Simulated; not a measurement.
# BGeCl (triplet): one geometry, many settings at a displaced geometry (v2)

What do other methods and options give for BGeCl (triplet) at this geometry, and how long do they take?

The runs use an electronic-structure code, Gaussian basis; the settings change from run to run.

26 further runs of the same task are left out: 15 that didn't finish, 11 set aside as unsound or not needed.

## Step 1: The system

The geometry is a PBE0/def2-TZVP stationary point (not a proven minimum) with its atoms shifted at random (size 0.100 Å). No spin-orbit coupling is included. The filled d shell of Ge may be among the frozen orbitals whatever the setting's name suggests; the logs give the count.

3 atoms, charge 0, spin multiplicity 3.

Atoms are counted from 1 here; the program's logs count them from 0.

Bond lengths: Cl1–B2 1.712 Å, B2–Ge3 1.946 Å. Angles: Cl1–B2–Ge3 172.1°.

## Step 2: NEVPT2(12,7)/STO-3G

in.yaml reads:

```yaml
crystal:
  periodic: [false, false, false]
  atoms:
    - {symbol: Cl, position_ang: [0.084376, 0.005225, -1.783802]}
    - {symbol: B, position_ang: [-0.080498, 0.013599, -0.080009]}
    - {symbol: Ge, position_ang: [-0.003878, -0.018825, 1.863811]}
basis:
  gaussian: {orbitals: STO-3G}
magnetization: {spin_polarized: false, initial_magnetization: 2}
correlation: {method: sc_nevpt2, electrons: outside_noble_gas, active_space: {window: {electrons: 12, orbitals: 7}, states: [{multiplicity: 3, weights: [0.5, 1, 0.5]}], root: 2}}
```

Command:

```
$ dft run in.yaml --threads 1 --pin off --events-out ev --progress --plain --max-ram 2393MiB
```

The program printed:

```text
Functional definition: HF
  name "HF"
  cite "Fock, Z. Phys. 61, 126 (1930) doi:10.1007/BF01340294"
  parent pbe
  exchange = exact_x
  correlation = 0
455 factors; integrals over basis functions are off by at most 4.2e-8 eV
mean field evaluation 1: about -68859.7406 eV, gradient 1.7e1 eV
mean field evaluation 2: about -68859.7621 eV, gradient 1.7e1 eV
mean field evaluation 4: about -68861.3088 eV, gradient 2.1e0 eV
mean field evaluation 8: about -68861.3641 eV, gradient 6.2e-2 eV
mean field evaluation 16: about -68848.1503 eV, gradient 2.8e1 eV
mean field evaluation 32: about -68861.2231 eV, gradient 1.2e0 eV
mean field -68861.36325358 eV, -2530.6084236607 hartree, gradient 2.6e-6 eV, S^2 2.000000; 5 other end points of the search recorded, 0 dependent functions left out
reference -68861.36325358 eV, -2530.6084236607 hartree; 28, 26 occupied and 4, 6 virtual orbitals, 455 factors
state -68861.20394533 eV, -2530.6025691905 hartree
state -68858.58514025 eV, -2530.5063298788 hartree
state -68858.55322096 eV, -2530.5051568667 hartree
state -68861.20394533 eV, -2530.6025691905 hartree; corrected -68862.92466699 eV, -2530.6658045449 hartree
state -68858.58514025 eV, -2530.5063298788 hartree; corrected -68861.09382528 eV, -2530.5985223530 hartree
state -68858.55322096 eV, -2530.5051568667 hartree; corrected -68861.02237192 eV, -2530.5958964909 hartree
WARN: 4 active orbitals are nearly empty or full. The corrections depend on them more than the energy does, and are more stable in an active space without them
Total energy: -68861.02237192 eV, -2530.5958964909 hartree
```

It took 5.5 s on 1 thread of AMD EPYC, shared host.

From the report: 20 determinants; active occupations (of the averaged states) 2.00, 2.00, 2.00, 2.00, 1.50, 1.25, 1.25. The report marks this result as in doubt.

## Step 3: CASSCF(6,5)/cc-pVDZ

in.yaml reads:

```yaml
crystal:
  periodic: [false, false, false]
  atoms:
    - {symbol: Cl, position_ang: [0.084376, 0.005225, -1.783802]}
    - {symbol: B, position_ang: [-0.080498, 0.013599, -0.080009]}
    - {symbol: Ge, position_ang: [-0.003878, -0.018825, 1.863811]}
basis:
  gaussian: {orbitals: cc-pVDZ, point_charges: [{charge: 0.50, position_ang: [2.760, -0.539, 0.267]}]}
magnetization: {spin_polarized: false, initial_magnetization: 2}
correlation: {active_space: {window: {electrons: 6, orbitals: 5}}}
output: {forces: true}
```

Same command.

The program printed, shortened:

```text
Functional definition: HF
  name "HF"
  cite "Fock, Z. Phys. 61, 126 (1930) doi:10.1007/BF01340294"
  parent pbe
[...]
656 factors; integrals over basis functions are off by at most 9.9e-4 eV
[...]
mean field -69647.44656678 eV, -2559.4964525942 hartree, gradient 1.7e-6 eV, S^2 2.000000; 0 other end points of the search recorded, 0 dependent functions left out
reference -69647.44656678 eV, -2559.4964525942 hartree; 28, 26 occupied and 31, 33 virtual orbitals, 656 factors
state -69647.81736691 eV, -2559.5100792477 hartree
[...]
Total energy: -69647.81736691 eV, -2559.5100792477 hartree
Atom 0 at     0.084376     0.005225    -1.783802 Å, force    -0.021424     0.003973    -0.006985 eV/Å
Atom 1 at    -0.080498     0.013599    -0.080009 Å, force     0.050057    -0.005335    -0.424483 eV/Å
Atom 2 at    -0.003878    -0.018825     1.863811 Å, force     0.054642    -0.014436     0.401832 eV/Å
Dipole moment:    -0.215693     0.043164    -0.103945 e Å
```

Run time: 12 s. Hardware: 1 thread of AMD EPYC, shared host.

From the report: 100 determinants; active occupations 1.99, 1.97, 1.00, 1.00, 0.03.

## Step 4: MP2 on ROHF/cc-pVDZ

in.yaml reads:

```yaml
crystal:
  periodic: [false, false, false]
  atoms:
    - {symbol: Cl, position_ang: [0.084376, 0.005225, -1.783802]}
    - {symbol: B, position_ang: [-0.080498, 0.013599, -0.080009]}
    - {symbol: Ge, position_ang: [-0.003878, -0.018825, 1.863811]}
basis:
  gaussian: {orbitals: cc-pVDZ}
magnetization: {spin_polarized: false, initial_magnetization: 2}
correlation: {method: mp2, electrons: outside_noble_gas}
accuracy: high
```

The command is unchanged.

The program printed, shortened:

```text
Functional definition: HF
  name "HF"
  cite "Fock, Z. Phys. 61, 126 (1930) doi:10.1007/BF01340294"
  parent pbe
[...]
1161 factors; integrals over basis functions are off by at most 4.6e-9 eV
[...]
mean field -69647.37774463 eV, -2559.4939234268 hartree, gradient 2.9e-8 eV, S^2 2.000000; 4 other end points of the search recorded, 0 dependent functions left out
[...]
20 core orbitals not correlated: weight in the atoms' cores, before any rotation towards them, 0.999 or more for the frozen orbitals, at most 0.000 for the correlated occupied ones
reference -69647.37774463 eV, -2559.4939234268 hartree; 8, 6 occupied and 31, 33 virtual orbitals, 1161 factors
second order -7.08461268 eV of doubles, -0.05016467 eV of singles
Total energy: -69654.51252197 eV, -2559.7561216580 hartree
```

Wall time 10 s (1 thread of AMD EPYC, shared host).

## Step 5: CASSCF(8,5)/6-31G

in.yaml, as its differences from that of step 4:

```diff
@@ -7,5 +7,4 @@
 basis:
-  gaussian: {orbitals: cc-pVDZ}
+  gaussian: {orbitals: 6-31G}
 magnetization: {spin_polarized: false, initial_magnetization: 2}
-correlation: {method: mp2, electrons: outside_noble_gas}
-accuracy: high
+correlation: {active_space: {window: {electrons: 8, orbitals: 5}}}
```

Same command.

The program printed:

```text
Functional definition: HF
  name "HF"
  cite "Fock, Z. Phys. 61, 126 (1930) doi:10.1007/BF01340294"
  parent pbe
  exchange = exact_x
  correlation = 0
516 factors; integrals over basis functions are off by at most 3.4e-4 eV
mean field evaluation 1: about -69636.4495 eV, gradient 1.2e1 eV
mean field evaluation 2: about -69636.4885 eV, gradient 1.2e1 eV
mean field evaluation 4: about -69637.2838 eV, gradient 1.9e0 eV
mean field evaluation 8: about -69637.3218 eV, gradient 3.7e-1 eV
mean field evaluation 16: about -69637.3239 eV, gradient 1.4e-6 eV
mean field evaluation 32: about -69637.2945 eV, gradient 6.4e-1 eV
mean field -69637.32392308 eV, -2559.1244522996 hartree, gradient 1.4e-6 eV, S^2 2.000000; 4 other end points of the search recorded, 0 dependent functions left out
reference -69637.32392308 eV, -2559.1244522996 hartree; 28, 26 occupied and 23, 25 virtual orbitals, 516 factors
state -69637.32762353 eV, -2559.1245882888 hartree
Total energy: -69637.32762353 eV, -2559.1245882888 hartree
```

Wall time 8 s (1 thread of AMD EPYC, shared host).

From the report: 25 determinants; active occupations 2.00, 2.00, 2.00, 1.00, 1.00.

## Step 6: CCSD on UHF/STO-3G

in.yaml reads:

```yaml
crystal:
  periodic: [false, false, false]
  atoms:
    - {symbol: Cl, position_ang: [0.084376, 0.005225, -1.783802]}
    - {symbol: B, position_ang: [-0.080498, 0.013599, -0.080009]}
    - {symbol: Ge, position_ang: [-0.003878, -0.018825, 1.863811]}
basis:
  gaussian: {orbitals: STO-3G}
magnetization: {spin_polarized: true, initial_magnetization: 2}
correlation: {method: ccsd, electrons: all}
output: {forces: true}
```

Launched as before.

The program printed, shortened:

```text
Functional definition: HF
  name "HF"
  cite "Fock, Z. Phys. 61, 126 (1930) doi:10.1007/BF01340294"
  parent pbe
[...]
332 factors; integrals over basis functions are off by at most 4.0e-5 eV
[...]
mean field -68861.43830750 eV, -2530.6111818413 hartree, gradient 2.8e-6 eV, S^2 2.018608; 9 other end points of the search recorded, 0 dependent functions left out
determinant -68861.43830750 eV, -2530.6111818413 hartree, with singles and doubles -68863.98829120 eV, -2530.7048920140 hartree
determinant -68859.05140655 eV, -2530.5234648495 hartree, with singles and doubles -68860.77866659 eV, -2530.5869404851 hartree
determinant -68858.97805384 eV, -2530.5207691868 hartree, with singles and doubles -68860.71002014 eV, -2530.5844177745 hartree
determinant -68858.73290519 eV, -2530.5117601400 hartree, with singles and doubles -68862.20049884 eV, -2530.6391918562 hartree
determinant -68858.72858285 eV, -2530.5116012973 hartree, with singles and doubles -68862.22263558 eV, -2530.6400053665 hartree
reference -68861.43830750 eV, -2530.6111818413 hartree; 28, 26 occupied and 4, 6 virtual orbitals, 332 factors
second order -2.02830168 eV of doubles, -0.00000000 eV of singles
cycle   1  -2.55029442 eV  change   -3.1e-4 eV  update   2.5e-3
[...]
cycle  22  -2.55137400 eV  change    7.6e-8 eV  update   3.6e-8
[...]
Total energy: -68863.98968150 eV, -2530.7049431066 hartree
Atom 0 at     0.084376     0.005225    -1.783802 Å, force     0.112476    -0.000850    -1.628553 eV/Å
Atom 1 at    -0.080498     0.013599    -0.080009 Å, force     0.063542    -0.063173     5.090735 eV/Å
Atom 2 at    -0.003878    -0.018825     1.863811 Å, force    -0.176017     0.064022    -3.462182 eV/Å
Dipole moment:    -0.032401     0.003311     0.175143 e Å
```

Run time: 36 s. Hardware: 1 thread of AMD EPYC, shared host.

From the report: ⟨S²⟩ of the determinant 2.019 (pure triplet: 2.00); correlation -2.5514 eV; T1 0.014; largest double amplitude 0.15.

## Step 7: CISD/cc-pVDZ

in.yaml reads:

```yaml
crystal:
  periodic: [false, false, false]
  atoms:
    - {symbol: Cl, position_ang: [0.084376, 0.005225, -1.783802]}
    - {symbol: B, position_ang: [-0.080498, 0.013599, -0.080009]}
    - {symbol: Ge, position_ang: [-0.003878, -0.018825, 1.863811]}
basis:
  gaussian: {orbitals: cc-pVDZ}
magnetization: {spin_polarized: false, initial_magnetization: 2}
correlation: {active_space: {ras: {orbitals: [6, 2, 31], electrons: 14, max_holes: 2, max_particles: 2}, fixed_orbitals: true}}
scf: {lower_state_search: off}
```

The command is unchanged.

The program printed, shortened:

```text
Functional definition: HF
  name "HF"
  cite "Fock, Z. Phys. 61, 126 (1930) doi:10.1007/BF01340294"
  parent pbe
[...]
656 factors; integrals over basis functions are off by at most 9.9e-4 eV
[...]
mean field -69647.37768866 eV, -2559.4939213699 hartree, gradient 1.7e-6 eV, S^2 2.000000; 0 other end points of the search recorded, 0 dependent functions left out
reference -69647.37768866 eV, -2559.4939213699 hartree; 28, 26 occupied and 31, 33 virtual orbitals, 656 factors
state -69654.56235876 eV, -2559.7579531262 hartree
Total energy: -69654.56235876 eV, -2559.7579531262 hartree
Checks for a lower state left out: stability, starts, cluster_reference, orbital_swaps, neighbouring_geometries, increment
```

Run time: 15 s. Hardware: 1 thread of AMD EPYC, shared host.

From the report: 151,326 determinants.

## Step 8: CCSD on ROHF/def2-mTZVP

in.yaml reads:

```yaml
crystal:
  periodic: [false, false, false]
  atoms:
    - {symbol: Cl, position_ang: [0.084376, 0.005225, -1.783802]}
    - {symbol: B, position_ang: [-0.080498, 0.013599, -0.080009]}
    - {symbol: Ge, position_ang: [-0.003878, -0.018825, 1.863811]}
basis:
  gaussian: {orbitals: def2-mTZVP}
magnetization: {spin_polarized: false, initial_magnetization: 2}
correlation: {method: ccsd, electrons: outside_noble_gas}
output: {forces: true}
```

Launched as before.

The program printed, shortened:

```text
Functional definition: HF
  name "HF"
  cite "Fock, Z. Phys. 61, 126 (1930) doi:10.1007/BF01340294"
  parent pbe
[...]
700 factors; integrals over basis functions are off by at most 9.0e-4 eV
[...]
mean field -69648.23570289 eV, -2559.5254528116 hartree, gradient 1.7e-6 eV, S^2 2.000000; 6 other end points of the search recorded, 0 dependent functions left out
[...]
determinant -69648.23570289 eV, -2559.5254528116 hartree, with singles and doubles -69656.34013501 eV, -2559.8232851984 hartree
determinant -69645.72872206 eV, -2559.4333229652 hartree, with singles and doubles -69654.12551748 eV, -2559.7418995052 hartree
determinant -69645.72389574 eV, -2559.4331456014 hartree, with singles and doubles -69654.12459656 eV, -2559.7418656624 hartree
determinant -69645.45166325 eV, -2559.4231412416 hartree, with singles and doubles -69653.31538761 eV, -2559.7121277818 hartree
determinant -69645.36291839 eV, -2559.4198799282 hartree, with singles and doubles -69653.24647957 eV, -2559.7095954582 hartree
20 core orbitals not correlated: weight in the atoms' cores, before any rotation towards them, 0.999 or more for the frozen orbitals, at most 0.000 for the correlated occupied ones
reference -69648.23570289 eV, -2559.5254528116 hartree; 8, 6 occupied and 49, 51 virtual orbitals, 700 factors
second order -7.25100514 eV of doubles, -0.05218280 eV of singles
cycle   1  -8.08445493 eV  change   -2.1e-1 eV  update   1.5e-2
[...]
cycle  13  -8.09732734 eV  change   -5.4e-8 eV  update   4.2e-7
[...]
Total energy: -69656.33303023 eV, -2559.8230241028 hartree
Atom 0 at     0.084376     0.005225    -1.783802 Å, force    -0.104543     0.014813     0.169188 eV/Å
Atom 1 at    -0.080498     0.013599    -0.080009 Å, force     0.167171    -0.020866    -0.541020 eV/Å
Atom 2 at    -0.003878    -0.018825     1.863811 Å, force    -0.062627     0.006053     0.371832 eV/Å
Dipole moment:     0.008335     0.000066    -0.133044 e Å
```

It took 48 s on 1 thread of AMD EPYC, shared host; peak memory 0.29 GiB.

From the report: correlation -8.0973 eV; T1 0.020; largest double amplitude 0.09.

## Step 9: CISD/def2-SVPD

in.yaml, as its differences from that of step 8:

```diff
@@ -7,5 +7,5 @@
 basis:
-  gaussian: {orbitals: def2-mTZVP}
+  gaussian: {orbitals: def2-SVPD}
 magnetization: {spin_polarized: false, initial_magnetization: 2}
-correlation: {method: ccsd, electrons: outside_noble_gas}
-output: {forces: true}
+correlation: {active_space: {ras: {orbitals: [6, 2, 57], electrons: 14, max_holes: 2, max_particles: 2}, fixed_orbitals: true}}
+accuracy: high
```

Launched as before.

The program printed:

```text
Functional definition: HF
  name "HF"
  cite "Fock, Z. Phys. 61, 126 (1930) doi:10.1007/BF01340294"
  parent pbe
  exchange = exact_x
  correlation = 0
1452 factors; integrals over basis functions are off by at most 4.5e-9 eV
mean field evaluation 1: about -69635.7066 eV, gradient 1.1e1 eV
mean field evaluation 2: about -69635.7560 eV, gradient 1.1e1 eV
mean field evaluation 4: about -69636.4951 eV, gradient 2.2e0 eV
mean field evaluation 8: about -69636.5324 eV, gradient 3.0e-1 eV
mean field evaluation 16: about -69636.5341 eV, gradient 4.3e-7 eV
mean field -69636.53408077 eV, -2559.0954261301 hartree, gradient 2.0e-8 eV, S^2 2.000000; 2 other end points of the search recorded, 0 dependent functions left out
reference -69636.53408077 eV, -2559.0954261301 hartree; 28, 26 occupied and 57, 59 virtual orbitals, 1452 factors
state -69644.04145969 eV, -2559.3713172168 hartree
Total energy: -69644.04145969 eV, -2559.3713172168 hartree
```

It took 78 s on 1 thread of AMD EPYC, shared host; peak memory 0.37 GiB.

From the report: 507,438 determinants.

## Step 10: CCSD on UHF/6-31G

in.yaml reads:

```yaml
crystal:
  periodic: [false, false, false]
  atoms:
    - {symbol: Cl, position_ang: [0.084376, 0.005225, -1.783802]}
    - {symbol: B, position_ang: [-0.080498, 0.013599, -0.080009]}
    - {symbol: Ge, position_ang: [-0.003878, -0.018825, 1.863811]}
basis:
  gaussian: {orbitals: 6-31G}
magnetization: {spin_polarized: true, initial_magnetization: 2}
correlation: {method: ccsd, electrons: all}
output: {forces: true}
```

The command is unchanged.

The program printed, shortened:

```text
Functional definition: HF
  name "HF"
  cite "Fock, Z. Phys. 61, 126 (1930) doi:10.1007/BF01340294"
  parent pbe
[...]
516 factors; integrals over basis functions are off by at most 3.4e-4 eV
[...]
mean field -69637.39666443 eV, -2559.1271254949 hartree, gradient 3.3e-6 eV, S^2 2.015246; 7 other end points of the search recorded, 0 dependent functions left out
determinant -69637.39666443 eV, -2559.1271254949 hartree, with singles and doubles -69646.53410848 eV, -2559.4629203703 hartree
determinant -69635.02228340 eV, -2559.0398686014 hartree, with singles and doubles -69644.53999262 eV, -2559.3896379639 hartree
determinant -69635.01855683 eV, -2559.0397316526 hartree, with singles and doubles -69644.59422076 eV, -2559.3916308115 hartree
determinant -69634.75055197 eV, -2559.0298826555 hartree, with singles and doubles -69643.45771298 eV, -2559.3498649207 hartree
reference -69637.39666443 eV, -2559.1271254949 hartree; 28, 26 occupied and 23, 25 virtual orbitals, 516 factors
second order -9.15635552 eV of doubles, -0.00000000 eV of singles
cycle   1  -9.13586544 eV  change    1.6e-3 eV  update   1.2e-3
[...]
cycle  12  -9.13645768 eV  change    2.1e-7 eV  update   1.9e-7
[...]
Total energy: -69646.53312211 eV, -2559.4628841219 hartree
Atom 0 at     0.084376     0.005225    -1.783802 Å, force     0.092986     0.000766    -1.487133 eV/Å
Atom 1 at    -0.080498     0.013599    -0.080009 Å, force    -0.076377     0.004016     0.776163 eV/Å
Atom 2 at    -0.003878    -0.018825     1.863811 Å, force    -0.016609    -0.004782     0.710970 eV/Å
Dipole moment:    -0.003919     0.001028    -0.038991 e Å
```

It took 1.8 min on 1 thread of AMD EPYC, shared host; peak memory 0.4 GiB.

From the report: ⟨S²⟩ of the determinant 2.015 (pure triplet: 2.00); correlation -9.1365 eV; T1 0.010; largest double amplitude 0.10.

## Step 11: All runs side by side

Where basis and cores are those of an earlier UCCSDT(Q)/cc-pVDZ run (-69655.7242 eV), and the state is the same kind, the miss against it is given. † marks a result that the program doubts.

| level | correlated | functions | energy (eV) | from UCCSDT(Q) (meV) | time |
| --- | --- | --- | --- | --- | --- |
| NEVPT2(12,7)/STO-3G (excited root 2 of an average) † | outside noble gas | 32 | -68861.0224 |  | 5.5 s |
| CASSCF(6,5)/cc-pVDZ (beside a point charge) |  | 59 | -69647.8174 |  | 12 s |
| MP2 on ROHF/cc-pVDZ | outside noble gas | 59 | -69654.5125 | 1211.7 | 10 s |
| CASSCF(8,5)/6-31G |  | 51 | -69637.3276 |  | 8 s |
| CCSD on UHF/STO-3G | all | 32 | -68863.9897 |  | 36 s |
| CISD/cc-pVDZ | outside noble gas | 59 | -69654.5624 | 1161.8 | 15 s |
| CCSD on ROHF/def2-mTZVP | outside noble gas | 77 | -69656.3330 |  | 48 s |
| CISD/def2-SVPD | outside noble gas | 85 | -69644.0415 |  | 78 s |
| CCSD on UHF/6-31G | all | 51 | -69646.5331 |  | 1.8 min |

## Step 12: What came out

| quantity | value |
| --- | --- |
| runs | 9 |
| quickest | NEVPT2(12,7)/STO-3G (excited root 2 of an average) †, 5.5 s |
| slowest | CCSD on UHF/6-31G, 1.8 min |

In words: Total energies in different bases, with other cores or another treatment of relativity can't be set against each other. CCSD on UHF/6-31G took 20 times as long as NEVPT2(12,7)/STO-3G (excited root 2 of an average) †; the jobs differ in more than the method. Among the correlated runs with a miss given, it spans +1162 to +1212 meV.
